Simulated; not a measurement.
# Zr2Ir: one candidate structure, part 2 of 3

Aim: relax Zr2Ir from this start, structure listed in a database for this formula (I4/mcm, No. 140), and see where it ends.

DFT PBE, scalar-relativistic, plane waves, PAW. Earlier steps stand in the parts before.

## (3) Full relaxation

input.yaml reads:

```yaml
crystal:
  lattice:
    - [-3.25088755, 3.25088755, 2.89683748]
    - [3.25088755, -3.25088755, 2.89683748]
    - [3.25088755, 3.25088755, -2.89683748]
  atoms:
    - { symbol: Zr, position: [0.67397406, 0.17397406, 0.84794812] }
    - { symbol: Zr, position: [0.32602594, 0.82602594, 0.15205188] }
    - { symbol: Zr, position: [0.82602594, 0.67397406, 0.5] }
    - { symbol: Zr, position: [0.17397406, 0.32602594, 0.5] }
    - { symbol: Ir, position: [0.75, 0.75, 0.0] }
    - { symbol: Ir, position: [0.25, 0.25, 0.0] }
basis:
  ecutwfc: 420
kpoints:
  mp_grid: { grid: [10, 10, 10] }
hamiltonian:
  xc: pbe
scf:
  occupations: { method: gaussian, width: 0.1 }
output:
  forces: true
  stress: true
  eigenvalues: true
relax:
  adjacent_minimum: "off"
  f_tol: 0.01
  max_steps: 80
  cell: { stress_tol: 0.05 }
```

Launch:

```sh
dft run input.yaml --threads 1 --pin off --max-ram 2560MiB --backend cpu --events-out ev --progress --plain --runs-dir out
```

Standard output:

```text
Warning: RAYON_NUM_THREADS=1 ignored (pool sized by the plan → 1); use --threads N
Engine: dft, x86_64-unknown-linux-gnu
Pseudopotentials: kind: paw
Pseudopotential: Zr, paw, valence charge 12, recommended cutoff 420 eV (normal), Zr.paw
Pseudopotential: Ir, paw, valence charge 17, recommended cutoff 420 eV (normal), Ir.paw
Functional definition: PBE
  parameter kappa = 0.804
  parameter beta = 0.06672455060314922
  exchange = pbe_x(kappa = kappa, mu = beta*pi^2/3)
  correlation = pbe_c(beta = beta)
Crystal: 6 atoms, lattice volume = 122.458 Å³
Basis set: ecut = 420 eV, 2369 PW (Γ), exchange–correlation on 80×80×80 points (8 copies of the dense FFT grid, shifted against one another)
Bands: 50, of which v1, the nominal top of the filled ones, is band 41 counted from 1 (40 counted from 0)
Symmetry: 16 space group operations
Space group: I4/mcm (ITA 140), of the structure as read, at distance tolerance 5.0e-5 Å
k-points: 102 of 1000
Non-local potential: Zr, projectors of the file, l = 0: 3, l = 1: 2, l = 2: 2, l = 3: 2
Non-local potential: Ir, projectors of the file, l = 0: 3, l = 1: 2, l = 2: 2, l = 3: 1
PAW form: soft (Blöchl's): semilocal exchange-correlation on the pseudo side does not see the compensation charge
PAW one-centre angular grid: Zr, 590 points (default); XC on 64 Gauss nodes
PAW one-centre angular grid: Ir, 590 points (default); XC on 64 Gauss nodes
Initial density: superposition of atomic densities (neutral atoms: chi_scale 0, normalization atom), corrected by the library's trained network
Initial wavefunctions: pseudopotential atomic-orbital guess
Functional: x = pbe(κ = 0.804, μ = 0.2195149727645171), c = pbe(β = 0.06672455060314922)
SCF iter   1: F=—  HF=-40610.029091 eV  |F-HF|=—  |Δ(HF+E_count)|=         —  Δρ=5.30e-3  dr2=2.76e-2  ethr=1.77e-3  ⟨swp⟩=4.1  Hψ=15832  notcnv=0
preconditioner: auto → Kerker (q_TF=auto, 2.552 Å⁻¹)  [metal: Δε(μ)=0.006 eV  Ē_g=4.274 eV  σ=0.100 eV  W_gap=0.04  n_scr=34 (ndim 8)  ℏωp=19.6 eV  f_vac=0.000  D(μ)=6.71/eV (n_scr^D=70)]
SCF iter   2: F=—  HF=-40610.027675 eV  |F-HF|=—  |Δ(HF+E_count)|=   1.42e-3  Δρ=3.05e-3  dr2=8.94e-3  ethr=3.37e-5  ⟨swp⟩=1.8  Hψ=6227  notcnv=0
SCF iter   3: F=—  HF=-40610.027175 eV  |F-HF|=—  |Δ(HF+E_count)|=   5.00e-4  Δρ=4.88e-4  dr2=2.62e-4  ethr=1.09e-5  ⟨swp⟩=2.0  Hψ=6424  notcnv=0
SCF iter   4: F=—  HF=-40610.027190 eV  |F-HF|=—  |Δ(HF+E_count)|=   1.42e-5  Δρ=2.05e-4  dr2=6.87e-5  ethr=3.20e-7  ⟨swp⟩=2.2  Hψ=8322  notcnv=0
SCF iter   5: F=—  HF=-40610.027179 eV  |F-HF|=—  |Δ(HF+E_count)|=   1.08e-5  Δρ=4.55e-5  dr2=2.44e-6  ethr=8.38e-8  ⟨swp⟩=2.0  Hψ=5936  notcnv=0
SCF iter   6: F=-40610.027179 eV  HF=-40610.027179 eV  |F-HF|=5.92e-9  |Δ(HF+E_count)|=   8.05e-8  Δρ=7.97e-6  dr2=6.16e-8  ethr=1.22e-10  ⟨swp⟩=7.1  Hψ=21636  notcnv=0
SCF 1 converged in 6 iterations: F = -40610.027179 eV  dr2 = 6.16e-8
relax step   1: F+E_penalty+E_count = -40610.02717899 eV  Δ(F+E_penalty+E_count) = +0.000e0 eV  max|allowed force component| = 1.046e-1 eV/Å  Δτ_max = 0.0000 Å  P = +0.779 GPa  Ω = 122.458 Å³  (6 SCF iters, dr2 threshold 1.00e-7 eV, accepted)
Crystal: 6 atoms, lattice volume = 122.861 Å³
Basis set: ecut = 420 eV, 2385 PW (Γ), exchange–correlation on 80×80×80 points (8 copies of the dense FFT grid, shifted against one another)
Initial density: handed on by an earlier stage of this run
Initial wavefunctions: those handed on with the density
iter 1 solved again at ethr=2.32e-4 eV; its pass at ethr=3.10e-3 eV (dr2=1.90e-1 eV) is discarded
SCF iter   1: F=—  HF=-40610.046418 eV  |F-HF|=—  |Δ(HF+E_count)|=         —  Δρ=7.77e-3  dr2=1.91e-1  ethr=2.32e-4  ⟨swp⟩=1.0  Hψ=24331  notcnv=0
preconditioner: auto → Kerker (q_TF=auto, 2.550 Å⁻¹)  [metal: Δε(μ)=0.003 eV  Ē_g=4.163 eV  σ=0.100 eV  W_gap=0.01  n_scr=34 (ndim 8)  ℏωp=19.5 eV  f_vac=0.000  D(μ)=8.87/eV (n_scr^D=86)]
SCF iter   2: F=—  HF=-40610.023721 eV  |F-HF|=—  |Δ(HF+E_count)|=   2.27e-2  Δρ=4.64e-3  dr2=7.35e-2  ethr=2.32e-4  ⟨swp⟩=1.0  Hψ=5100  notcnv=0
SCF iter   3: F=—  HF=-40610.008810 eV  |F-HF|=—  |Δ(HF+E_count)|=   1.49e-2  Δρ=6.27e-4  dr2=7.53e-4  ethr=8.97e-5  ⟨swp⟩=2.0  Hψ=5855  notcnv=0
SCF iter   4: F=—  HF=-40610.008545 eV  |F-HF|=—  |Δ(HF+E_count)|=   2.65e-4  Δρ=1.33e-4  dr2=2.46e-5  ethr=9.18e-7  ⟨swp⟩=2.0  Hψ=6776  notcnv=0
SCF iter   5: F=—  HF=-40610.008542 eV  |F-HF|=—  |Δ(HF+E_count)|=   2.64e-6  Δρ=2.67e-5  dr2=9.31e-7  ethr=3.00e-8  ⟨swp⟩=2.1  Hψ=6215  notcnv=0
SCF iter   6: F=-40610.008542 eV  HF=-40610.008542 eV  |F-HF|=1.52e-9  |Δ(HF+E_count)|=   1.90e-8  Δρ=5.46e-6  dr2=2.91e-8  ethr=7.32e-10  ⟨swp⟩=6.5  Hψ=18285  notcnv=0
SCF 2 converged in 6 iterations: F = -40610.008542 eV  dr2 = 2.91e-8
relax step   2: F+E_penalty+E_count = -40610.00854191 eV  Δ(F+E_penalty+E_count) = +1.864e-2 eV  max|allowed force component| = 2.312e-1 eV/Å  Δτ_max = 0.0745 Å  P = -1.758 GPa  Ω = 122.861 Å³  energy of the carried Pulay correction = -9.482e-5 eV  (6 SCF iters, dr2 threshold 6.00e-7 eV, rejected (line search))
Crystal: 6 atoms, lattice volume = 122.496 Å³
Basis set: ecut = 420 eV, 2393 PW (Γ), exchange–correlation on 80×80×80 points (8 copies of the dense FFT grid, shifted against one another)
iter 1 solved again at ethr=1.01e-4 eV; its pass at ethr=3.10e-3 eV (dr2=8.28e-2 eV) is discarded
SCF iter   1: F=—  HF=-40610.056845 eV  |F-HF|=—  |Δ(HF+E_count)|=         —  Δρ=5.10e-3  dr2=8.22e-2  ethr=1.01e-4  ⟨swp⟩=1.0  Hψ=23273  notcnv=0
preconditioner: auto → Kerker (q_TF=auto, 2.552 Å⁻¹)  [metal: Δε(μ)=0.008 eV  Ē_g=4.293 eV  σ=0.100 eV  W_gap=0.05  n_scr=34 (ndim 8)  ℏωp=19.6 eV  f_vac=0.000  D(μ)=7.44/eV (n_scr^D=70)]
SCF iter   2: F=—  HF=-40610.046553 eV  |F-HF|=—  |Δ(HF+E_count)|=   1.03e-2  Δρ=3.05e-3  dr2=3.17e-2  ethr=1.00e-4  ⟨swp⟩=1.0  Hψ=5100  notcnv=0
SCF iter   3: F=—  HF=-40610.039886 eV  |F-HF|=—  |Δ(HF+E_count)|=   6.67e-3  Δρ=3.87e-4  dr2=2.91e-4  ethr=3.86e-5  ⟨swp⟩=2.0  Hψ=5811  notcnv=0
SCF iter   4: F=—  HF=-40610.039786 eV  |F-HF|=—  |Δ(HF+E_count)|=   1.00e-4  Δρ=8.12e-5  dr2=8.24e-6  ethr=3.55e-7  ⟨swp⟩=2.0  Hψ=6760  notcnv=0
SCF iter   5: F=—  HF=-40610.039781 eV  |F-HF|=—  |Δ(HF+E_count)|=   5.41e-6  Δρ=1.69e-5  dr2=4.09e-7  ethr=1.00e-8  ⟨swp⟩=2.0  Hψ=5788  notcnv=0
SCF iter   6: F=—  HF=-40610.039780 eV  |F-HF|=—  |Δ(HF+E_count)|=   4.68e-7  Δρ=3.37e-6  dr2=1.12e-8  ethr=4.99e-10  ⟨swp⟩=2.8  Hψ=7961  notcnv=0
SCF iter   7: F=—  HF=-40610.039780 eV  |F-HF|=—  |Δ(HF+E_count)|=   1.51e-9  Δρ=7.04e-7  dr2=5.86e-10  ethr=1.36e-11  ⟨swp⟩=2.6  Hψ=8359  notcnv=0
SCF iter   8: F=-40610.039780 eV  HF=-40610.039780 eV  |F-HF|=7.28e-12  |Δ(HF+E_count)|=  8.73e-11  Δρ=1.63e-7  dr2=2.27e-11  ethr=1.00e-12  ⟨swp⟩=4.6  Hψ=18519  notcnv=0
the search or the solves at the SCF's close seem to have found levels that the self-consistency loop had missed (the run counts 1). By its estimate they hold under 1e-12 electrons; where the run keeps them, the occupations were computed again with them
SCF 3 converged in 8 iterations: F = -40610.039780 eV  dr2 = 2.27e-11
relax step   3: F+E_penalty+E_count = -40610.03978027 eV  Δ(F+E_penalty+E_count) = -1.260e-2 eV  max|allowed force component| = 2.794e-2 eV/Å  Δτ_max = 0.0231 Å  P = +0.022 GPa  Ω = 122.496 Å³  energy of the carried Pulay correction = -8.868e-6 eV  (8 SCF iters, accepted)
Crystal: 6 atoms, lattice volume = 122.333 Å³
iter 1 solved again at ethr=3.62e-6 eV; its pass at ethr=3.10e-3 eV (dr2=2.97e-3 eV) is discarded
SCF iter   1: F=—  HF=-40610.040768 eV  |F-HF|=—  |Δ(HF+E_count)|=         —  Δρ=9.00e-4  dr2=2.95e-3  ethr=3.62e-6  ⟨swp⟩=2.0  Hψ=17934  notcnv=0
preconditioner: auto → Kerker (q_TF=auto, 2.552 Å⁻¹)  [metal: Δε(μ)=0.013 eV  Ē_g=4.257 eV  σ=0.100 eV  W_gap=0.08  n_scr=34 (ndim 8)  ℏωp=19.6 eV  f_vac=0.000  D(μ)=7.61/eV (n_scr^D=70)]
SCF iter   2: F=—  HF=-40610.040442 eV  |F-HF|=—  |Δ(HF+E_count)|=   3.27e-4  Δρ=5.21e-4  dr2=1.07e-3  ethr=3.60e-6  ⟨swp⟩=1.0  Hψ=5100  notcnv=0
SCF iter   3: F=—  HF=-40610.040240 eV  |F-HF|=—  |Δ(HF+E_count)|=   2.02e-4  Δρ=6.55e-5  dr2=9.30e-6  ethr=1.30e-6  ⟨swp⟩=2.0  Hψ=5824  notcnv=0
SCF iter   4: F=—  HF=-40610.040233 eV  |F-HF|=—  |Δ(HF+E_count)|=   7.12e-6  Δρ=1.51e-5  dr2=4.08e-7  ethr=1.13e-8  ⟨swp⟩=2.0  Hψ=6855  notcnv=0
iter 5 did not close the SCF: its close was put off for the readings that it lacked (scf_convergence_deferred on its scf_iter line)
SCF iter   5: F=-40610.040233 eV  HF=-40610.040233 eV  |F-HF|=8.96e-9  |Δ(HF+E_count)|=   8.88e-8  Δρ=3.41e-6  dr2=1.76e-8  ethr=4.97e-10  ⟨swp⟩=2.3  Hψ=6813  notcnv=0
SCF iter   6: F=-40610.040233 eV  HF=-40610.040233 eV  |F-HF|=8.73e-11  |Δ(HF+E_count)|=   1.40e-9  Δρ=7.44e-7  dr2=6.03e-10  ethr=2.15e-11  ⟨swp⟩=2.2  Hψ=15495  notcnv=0
SCF 4 converged in 6 iterations: F = -40610.040233 eV  dr2 = 6.03e-10
relax step   4: F+E_penalty+E_count = -40610.04023267 eV  Δ(F+E_penalty+E_count) = -4.524e-4 eV  max|allowed force component| = 1.040e-2 eV/Å  Δτ_max = 0.0084 Å  P = -0.001 GPa  Ω = 122.333 Å³  energy of the carried Pulay correction = +2.959e-5 eV  (6 SCF iters, dr2 threshold 4.91e-8 eV, accepted)
Crystal: 6 atoms, lattice volume = 122.358 Å³
iter 1 solved again at ethr=1.53e-7 eV; its pass at ethr=3.10e-3 eV (dr2=1.26e-4 eV) is discarded
SCF iter   1: F=—  HF=-40610.040339 eV  |F-HF|=—  |Δ(HF+E_count)|=         —  Δρ=1.93e-4  dr2=1.27e-4  ethr=1.53e-7  ⟨swp⟩=2.8  Hψ=21256  notcnv=0
preconditioner: auto → Kerker (q_TF=auto, 2.552 Å⁻¹)  [metal: Δε(μ)=0.020 eV  Ē_g=4.265 eV  σ=0.100 eV  W_gap=0.11  n_scr=34 (ndim 8)  ℏωp=19.6 eV  f_vac=0.000  D(μ)=7.58/eV (n_scr^D=70)]
SCF iter   2: F=—  HF=-40610.040328 eV  |F-HF|=—  |Δ(HF+E_count)|=   1.11e-5  Δρ=1.08e-4  dr2=4.26e-5  ethr=1.53e-7  ⟨swp⟩=1.0  Hψ=5100  notcnv=0
SCF iter   3: F=—  HF=-40610.040317 eV  |F-HF|=—  |Δ(HF+E_count)|=   1.08e-5  Δρ=1.37e-5  dr2=7.05e-7  ethr=5.19e-8  ⟨swp⟩=2.0  Hψ=5664  notcnv=0
SCF iter   4: F=—  HF=-40610.040311 eV  |F-HF|=—  |Δ(HF+E_count)|=   6.64e-6  Δρ=3.62e-6  dr2=2.43e-8  ethr=8.60e-10  ⟨swp⟩=2.0  Hψ=5945  notcnv=0
iter 5 did not close the SCF: its close was put off for the readings that it lacked (scf_convergence_deferred on its scf_iter line)
SCF iter   5: F=-40610.040311 eV  HF=-40610.040311 eV  |F-HF|=1.04e-9  |Δ(HF+E_count)|=   6.24e-9  Δρ=1.09e-6  dr2=1.86e-9  ethr=2.96e-11  ⟨swp⟩=2.0  Hψ=7505  notcnv=0
SCF iter   6: F=-40610.040311 eV  HF=-40610.040311 eV  |F-HF|=1.46e-11  |Δ(HF+E_count)|=  5.02e-10  Δρ=2.10e-7  dr2=5.29e-11  ethr=2.27e-12  ⟨swp⟩=1.9  Hψ=14256  notcnv=0
SCF 5 converged in 6 iterations: F = -40610.040311 eV  dr2 = 5.29e-11
relax step   5: F+E_penalty+E_count = -40610.04031056 eV  Δ(F+E_penalty+E_count) = -7.789e-5 eV  max|allowed force component| = 2.796e-4 eV/Å  Δτ_max = 0.0018 Å  P = +0.013 GPa  Ω = 122.358 Å³  energy of the carried Pulay correction = +2.352e-5 eV  (6 SCF iters, dr2 threshold 3.05e-8 eV, accepted)
Initial wavefunctions: pseudopotential atomic-orbital guess (no wavefunctions were taken with the density)
iter 1 solved again at ethr=2.03e-7 eV; its pass at ethr=3.10e-3 eV (dr2=1.67e-4 eV) is discarded
SCF iter   1: F=—  HF=-40610.040278 eV  |F-HF|=—  |Δ(HF+E_count)|=         —  Δρ=3.97e-5  dr2=8.00e-8  ethr=2.03e-7  ⟨swp⟩=3.0  Hψ=27518  notcnv=0
eigensolver tolerance schedule: the retry pair's looser diagonalisation over-reported the residual by 2083.25 of it (diagonalisation noise at 0.16 of the residual, at the tolerance the schedule requests for it); recorded, not acted on — ethr = c·dr2/N_el stays at c = 1.0e-1
preconditioner: auto → Kerker (q_TF=auto, 2.552 Å⁻¹)  [metal: Δε(μ)=0.021 eV  Ē_g=4.263 eV  σ=0.100 eV  W_gap=0.12  n_scr=34 (ndim 8)  ℏωp=19.6 eV  f_vac=0.000  D(μ)=7.58/eV (n_scr^D=70)]
SCF iter   2: F=—  HF=-40610.040279 eV  |F-HF|=—  |Δ(HF+E_count)|=   1.67e-6  Δρ=2.02e-5  dr2=1.97e-8  ethr=9.76e-11  ⟨swp⟩=3.0  Hψ=9629  notcnv=0
SCF iter   3: F=—  HF=-40610.040281 eV  |F-HF|=—  |Δ(HF+E_count)|=   1.24e-6  Δρ=7.89e-7  dr2=2.43e-10  ethr=2.40e-11  ⟨swp⟩=2.8  Hψ=9536  notcnv=0
iter 4 did not close the SCF: its close was put off for the readings that it lacked (scf_convergence_deferred on its scf_iter line)
SCF iter   4: F=-40610.040281 eV  HF=-40610.040281 eV  |F-HF|=2.18e-11  |Δ(HF+E_count)|=  7.93e-10  Δρ=1.81e-7  dr2=1.19e-11  ethr=1.00e-12  ⟨swp⟩=1.0  Hψ=5100  notcnv=0
iter 5 did not close the SCF: its close was put off for the readings that it lacked (scf_convergence_deferred on its scf_iter line)
SCF iter   5: F=-40610.040281 eV  HF=-40610.040281 eV  |F-HF|=1.46e-11  |Δ(HF+E_count)|=  2.18e-11  Δρ=2.46e-8  dr2=4.15e-13  ethr=1.00e-12  ⟨swp⟩=1.0  Hψ=5100  notcnv=0
iter 6 did not close the SCF: its close was put off for the readings that it lacked (scf_convergence_deferred on its scf_iter line)
SCF iter   6: F=-40610.040281 eV  HF=-40610.040281 eV  |F-HF|=7.28e-12  |Δ(HF+E_count)|=  2.18e-11  Δρ=5.50e-9  dr2=3.39e-14  ethr=1.00e-12  ⟨swp⟩=1.0  Hψ=5100  notcnv=0
iter 7 did not close the SCF: its close was put off for the readings that it lacked (scf_convergence_deferred on its scf_iter line)
SCF iter   7: F=-40610.040281 eV  HF=-40610.040281 eV  |F-HF|=0.00e0  |Δ(HF+E_count)|=  2.91e-11  Δρ=9.52e-10  dr2=1.41e-15  ethr=1.00e-12  ⟨swp⟩=1.0  Hψ=5100  notcnv=0
SCF iter   8: F=-40610.040281 eV  HF=-40610.040281 eV  |F-HF|=0.00e0  |Δ(HF+E_count)|=  7.28e-12  Δρ=1.79e-10  dr2=3.03e-17  ethr=1.00e-12  ⟨swp⟩=1.1  Hψ=10650  notcnv=0
SCF 6 converged in 8 iterations: F = -40610.040281 eV  dr2 = 3.03e-17
relax step   6: F+E_penalty+E_count = -40610.04028070 eV  Δ(F+E_penalty+E_count) = +2.986e-5 eV  max|allowed force component| = 2.792e-4 eV/Å  Δτ_max = 0.0000 Å  P = +0.013 GPa  Ω = 122.358 Å³  stress off target by 2.76e-2 GPa  SCF on the basis re-selected at this cell (its energy is not comparable with the rows above)  (8 SCF iters)
basis re-selected at this cell: Δ(F+E_penalty+E_count) = +2.986e-5 eV, ΔP = -0.000 GPa vs the last step (what re-selecting the basis moved, of the pressure what is left beyond the Pulay correction that the steps carried, after the strain that the cell walked since its last selection, with what the two solves' SCF thresholds leave and, on support functions, any second-order correction that the steps lacked; it is no measure of the basis error at this ecutwfc). This SCF's stress stands 2.76e-2 GPa from its target on what of the cell is left free (relax.cell.stress_tol is 5.00e-2 GPa) and its largest allowed force component is 2.79e-4 eV/Å (relax.f_tol is 1.00e-2 eV/Å): within both
SCF converged after 8 iterations
Free energy (F): -40610.040281 eV
Harris-Foulkes:  -40610.040281 eV  (|F-HF|=0.00e0)
Internal energy: -40610.002403 eV  (E = F + TS)
E sigma→0 (E₀):  -40610.021342 eV
Entropy (-TS):   -0.037878 eV (-6.313 meV/atom)
Fermi energy:    16.375236 eV
--- Per-component energies (eV) ---
  E_band       = -738.666455
  E_kinetic    = 2575.582597
  E_local      = -6021.858993  (includes V_loc(G=0)·N_el)
  E_nonlocal   = 465.285304
  E_hartree    = 2196.260496
  E_xc         = -1183.287933
  E_vxc        = -1364.754355  (∫ρ·V_xc dr)
  E_paw        = -30262.589895  (= ΣΔE_a)
  E_vpaw       = -785.442218  (= ΣTr[D̂ρ^β])
  E_aug_tail   = 0.000219  (compensation charges beyond the density's cutoff)
  E_ewald      = -8379.394197
  E_smearing   = -0.037878  (= −TS)
  E_closure    = 0.000000  (closes the sum)
  Σ components = -40610.040281   (vs F -40610.040281, Δ=0.00e0)
--- Forces (eV/Å), atoms counted from 1 ---
  atom   1  Zr    -0.00027924    -0.00027924     0.00000000
  atom   2  Zr     0.00027924     0.00027924    -0.00000000
  atom   3  Zr    -0.00027924     0.00027924    -0.00000000
  atom   4  Zr     0.00027924    -0.00027924     0.00000000
  atom   5  Ir     0.00000000     0.00000000    -0.00000000
  atom   6  Ir    -0.00000000     0.00000000     0.00000000
  max |Σ_I F_I| component: 7.59e-19 eV/Å
--- Stress (GPa, compression-positive) ---
        0.005862      -0.000000      -0.000000
       -0.000000       0.005862      -0.000000
       -0.000000       0.000000       0.027557
  P = ⅓ Tr σ = 0.0131 GPa (0.131 kbar)
--- Band table (eV; the first three rows and the last of 102) ---
  k-point 0: bands = ["-75.6456", "-75.6354", "-32.6928", "-32.5464", "-32.5464", "-32.5069", "-32.5069", "-32.4540", "-32.4152", "-32.3541", "-32.2966", "-32.2966", "-10.6852", "-10.5574", "-10.5574", "-10.5126", "-10.5126", "-10.5043", "-10.4417", "-10.2894", "-10.2745", "-10.1678", "-10.1678", "-10.1563", "9.1006", "11.4443", "11.8393", "11.8393", "11.8611", "12.8329", "13.2804", "13.2885", "13.4937", "14.4252", "14.4252", "15.0651", "15.7067", "15.7067", "16.1061", "16.7778", "16.7778", "16.8142", "16.8142", "16.8565", "17.0539", "17.8744", "18.0285", "18.0551", "18.0815", "19.0002"]
  k-point 1: bands = ["-75.6456", "-75.6354", "-32.6964", "-32.5656", "-32.5445", "-32.5069", "-32.5068", "-32.4539", "-32.4017", "-32.3495", "-32.2950", "-32.2947", "-10.6785", "-10.5631", "-10.5595", "-10.5548", "-10.5105", "-10.4557", "-10.4352", "-10.2841", "-10.2823", "-10.1848", "-10.1683", "-10.1577", "9.1855", "11.4441", "11.8506", "11.8909", "11.9068", "12.8080", "13.2683", "13.2851", "13.3924", "14.4430", "14.5287", "15.0314", "15.6367", "15.8682", "16.0138", "16.5114", "16.6417", "16.6883", "16.7559", "16.9539", "17.1932", "17.8571", "18.0914", "18.1355", "18.1704", "18.9302"]
  k-point 2: bands = ["-75.6456", "-75.6354", "-32.7052", "-32.6030", "-32.5402", "-32.5069", "-32.5065", "-32.4539", "-32.3824", "-32.3388", "-32.2898", "-32.2864", "-10.6588", "-10.5859", "-10.5769", "-10.5651", "-10.5029", "-10.4186", "-10.4102", "-10.3095", "-10.2640", "-10.2294", "-10.1714", "-10.1619", "9.4217", "11.4579", "11.8754", "12.0294", "12.0330", "12.7469", "13.1746", "13.2650", "13.2846", "14.4856", "14.7675", "14.8290", "15.4831", "15.7946", "16.1050", "16.2229", "16.4518", "16.5003", "16.6997", "16.9284", "17.2191", "17.8455", "18.1148", "18.4379", "18.4976", "18.8201"]
  k-point 101: bands = ["-75.6456", "-75.6355", "-32.7590", "-32.6521", "-32.6521", "-32.5059", "-32.5059", "-32.4537", "-32.3290", "-32.2809", "-32.2307", "-32.2307", "-10.7299", "-10.6847", "-10.6152", "-10.4901", "-10.4750", "-10.4750", "-10.3786", "-10.2678", "-10.2351", "-10.2351", "-10.1911", "-10.1911", "10.8671", "12.1975", "12.1975", "12.2330", "13.1256", "13.1505", "13.3150", "13.3342", "13.4017", "13.7311", "13.8205", "13.8205", "14.5737", "14.5737", "16.0062", "16.1318", "16.1318", "16.1696", "16.2394", "17.7624", "17.7624", "18.5508", "18.5508", "18.6007", "18.7124", "18.7227"]
--- Relaxed structure (5 steps of the walk, 4 accepted, 1 SCFs on fresh bases) ---
  F+E_penalty+E_count = -40610.04028070 eV   max|allowed force component| = 2.792e-4 eV/Å   (the final SCF, on the basis selected at the relaxed cell)
  cell:  # Å, volume = 122.3584 Å³
    - [-3.2653551282410804, 3.2653551282410804, 2.8688846156896273]
    - [3.2653551282410804, -3.2653551282410804, 2.8688846156896273]
    - [3.2653551282410804, 3.2653551282410804, -2.8688846156896273]
  atoms:
    - { symbol: Zr, position: [0.6707446286509373, 0.1707446286509372, 0.8414892573018745] }
    - { symbol: Zr, position: [0.3292553713490629, 0.8292553713490627, 0.15851074269812543] }
    - { symbol: Zr, position: [0.8292553713490627, 0.6707446286509373, 0.4999999999999999] }
    - { symbol: Zr, position: [0.17074462865093723, 0.32925537134906274, 0.4999999999999999] }
    - { symbol: Ir, position: [0.75, 0.75, 1.5563780845836044e-19] }
    - { symbol: Ir, position: [0.25000000000000006, 0.25000000000000006, 1.5563780845836044e-19] }
```

It took 100 s on 1 thread of Intel Xeon 6975P-C (Granite Rapids), shared host; peak memory 0.75 GiB.

Step by step:

| step | E - E(step 1) (eV/cell) | largest force component (eV/Å) | pressure (GPa) | volume (Å³) |
| --- | --- | --- | --- | --- |
| 1 | 0.0000 | 0.1046 | 0.78 | 122.46 |
| 2 | 0.0186 | 0.2312 | -1.76 | 122.86 |
| 3 | -0.0126 | 0.0279 | 0.02 | 122.50 |
| 4 | -0.0131 | 0.0104 | 0.00 | 122.33 |
| 5 | -0.0131 | 0.0003 | 0.01 | 122.36 |
| 6 | -0.0131 | 0.0003 | 0.01 | 122.36 |

Step 1 is the start. Step 6 repeats the geometry before it on a plane-wave basis chosen anew for that cell, so its energy need not be comparable with the rows above. Step 2 was tried and not accepted.

Lengths and angles in the start's conventional setting:

|  | before | after | change |
| --- | --- | --- | --- |
| a (Å) | 6.502 | 6.531 | +0.4 % |
| b (Å) | 6.502 | 6.531 | +0.4 % |
| c (Å) | 5.794 | 5.738 | -1.0 % |
| volume (Å³/atom) | 20.41 | 20.39 | -0.1 % |
| shortest distance (Å) | 2.805 | 2.815 | +0.3 % |
| space group (0.01 Å) | I4/mcm | I4/mcm | same |

The run keeps the 16 symmetry operations of the start, so it could not have lowered the symmetry.

[end of part 2 of 3]
